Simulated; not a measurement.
# TiMo3: the cost of one run

Program: an electronic-structure code. Level of theory: DFT PBE, scalar-relativistic, plane waves, PAW. These are calculated values, not measurements.

## Step 1: Starting point

The structure is orthorhombic, space group Immm (No. 71). The conventional cell has a = 3.165 Å, b = 4.421 Å, c = 8.950 Å, α = 90.00°, β = 90.00°, γ = 90.00°. Around Ti (site symmetry mmm) lie 12 Mo at 2.72 to 3.10 Å. Mo (site symmetry mm2) has 6 Mo at 2.69 to 2.72 Å and 2 Ti at 2.79 Å as nearest neighbours. Mo (site symmetry mmm) has 4 Mo at 2.69 Å and 4 Ti at 2.72 Å as nearest neighbours.

Coordinates:

```
CELL_PARAMETERS angstrom
-1.58260 2.21052 4.47508
1.58260 -2.21052 4.47508
1.58260 2.21052 -4.47508
ATOMIC_POSITIONS crystal
Ti 0.50000 0.00000 0.50000
Mo 0.75659 0.75659 0.00000
Mo 0.24341 0.24341 0.00000
Mo 0.00000 0.50000 0.50000
```

The structure comes from the Materials Project (structure only).

## Step 2: A change within a subgroup

The change: strain xx, yy, zz, yz, xz, xy = -4.8, +6.5, +1.8, +0.0, +0.0, +0.0 %; atoms moved by 0.25 Å root mean square, at most 0.43 Å.

Contents of input.yaml:

```yaml
crystal:
  lattice:
    - [-1.5062442945, 2.3543117592, 4.5576858113]
    - [1.5062442945, -2.3543117592, 4.5576858113]
    - [1.5062442945, 2.3543117592, -4.5576858113]
  atoms:
    - { symbol: Ti, position: [0.4805845806, -0.0194154194, 0.5] }
    - { symbol: Mo, position: [0.7483925945, 0.7483925945, 0.0] }
    - { symbol: Mo, position: [0.2910941851, 0.2910941851, 0.0] }
    - { symbol: Mo, position: [-0.0200713603, 0.4799286397, 0.5] }
basis:
  ecutwfc: 420
kpoints:
  mp_grid: { grid: [16, 16, 16] }
hamiltonian:
  xc: pbe
scf:
  occupations: { method: gaussian, width: 0.1 }
output:
  forces: true
  stress: true
  eigenvalues: true
```

**Question.** How long does this run take on 1 thread of an x86-64 CPU, shared host, and how much memory does it need?

About 59 s, with a peak of 1.2 GiB.
